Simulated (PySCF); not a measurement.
**Arsenic: the same states on changed settings**

One table from this session's results is given with a row withheld; the runs are named, their logs left out.

The numbers are computed with PySCF 2.14.0 (unrestricted determinants in a Gaussian basis, no spin-orbit coupling in the energies), except any that are marked as measured or tabulated.

**Starting point**

| Property | Result |
| --- | --- |
| Element | arsenic (Z = 33) |
| Basis | cc-pVDZ-PP with ECP10MDF (4s3p2d, 23 functions) |
| Hamiltonian | scalar relativity through the core potential |
| State 1 | As⁺: [Ar] 3d10 4s2 4p2, high-spin 3P determinant |
| State 2 | As²⁺: [Ar] 3d10 4s2 4p1, 2P determinant |
| Methods | UHF, TPSS, B3LYP, MP2, CCSD(T) |
| Core shells frozen in the correlated runs | valence: 3s2 3p6 3d10 (for As⁺) |

The outer shells:

As+ [Ar] 3d10 4s2 4p2
```
[Ar] core
3d [↑↓][↑↓][↑↓][↑↓][↑↓]
4s [↑↓]
4p [↑ ][↑ ][  ]
```

As2+ [Ar] 3d10 4s2 4p1
```
[Ar] core
3d [↑↓][↑↓][↑↓][↑↓][↑↓]
4s [↑↓]
4p [↑ ][  ][  ]
```

The sound run (cc-pVDZ-PP with ECP10, a scalar-relativistic core potential, symmetry-adapted start, fine grid, valence correlation) gave:

```
species             method  energy (hartree)
    As⁺                UHF        -330.85076
    As⁺               TPSS        -331.96286
    As⁺              B3LYP        -332.09599
    As⁺      MP2 (valence)        -330.89306
    As⁺  CCSD(T) (valence)        -330.91006
   As²⁺                UHF        -330.19018
   As²⁺               TPSS        -331.28401
   As²⁺              B3LYP        -331.41705
   As²⁺      MP2 (valence)        -330.22287
   As²⁺  CCSD(T) (valence)        -330.23867
```

The runs were made by one driver on top of PySCF. The scripts below sum up each run's settings (the driver also hands on starting orbitals that pick excited configurations, and frozen orbitals as a list rather than a count), and the logs come from the driver's own runs.

The first run:

It was started by

```
$ OMP_NUM_THREADS=1 python atomrun2.py TASK.json OUT
```

input.py

```python
from pyscf import gto, scf, dft, mp, cc
import basis_set_exchange as bse
txt = bse.get_basis("cc-pVDZ-PP", elements=["As"], fmt="nwchem", header=False)
cut = txt.index("\nECP")
mol = gto.M(atom="As 0 0 0", charge=1, spin=2, symmetry="D2h",
            basis=gto.basis.parse(txt[:cut]),
            ecp={"As": gto.basis.parse_ecp(txt[cut:])})
mf = scf.UHF(mol)
mf.irrep_nelec = {'Ag': (4, 4), 'B1g': (1, 1), 'B2g': (1, 1), 'B3g': (1, 1), 'B1u': (2, 1), 'B2u': (2, 1), 'B3u': (1, 1)}
mf.init_guess = "atom"
mf.max_cycle = 50
mf.kernel()
```

Among the steps run: Changed run, As⁺, method by method; Changed run, As²⁺.

One table of the session follows, with a row left open; its other results are not shown here.

Ionisation energy of As⁺:

```
 method  sound run (eV)
    UHF          17.975
   TPSS          18.472
  B3LYP          18.475
    MP2          18.237
SCS-MP2          18.173
   CCSD          18.263
CCSD(T)               ?
```

**Question.** Estimate the row for CCSD(T).

As computed: sound run (eV): 18.269. In the column «sound run (eV)» it lies between CCSD (18.263) and TPSS (18.472).

Timing: 16 of the runs behind this (PySCF) needed 0.09 to 0.81 s of wall time each (median 0.29 s), on one thread of Arm Neoverse N1. The hosts were shared with other jobs. Work shared with other runs, such as the integrals, isn't counted.
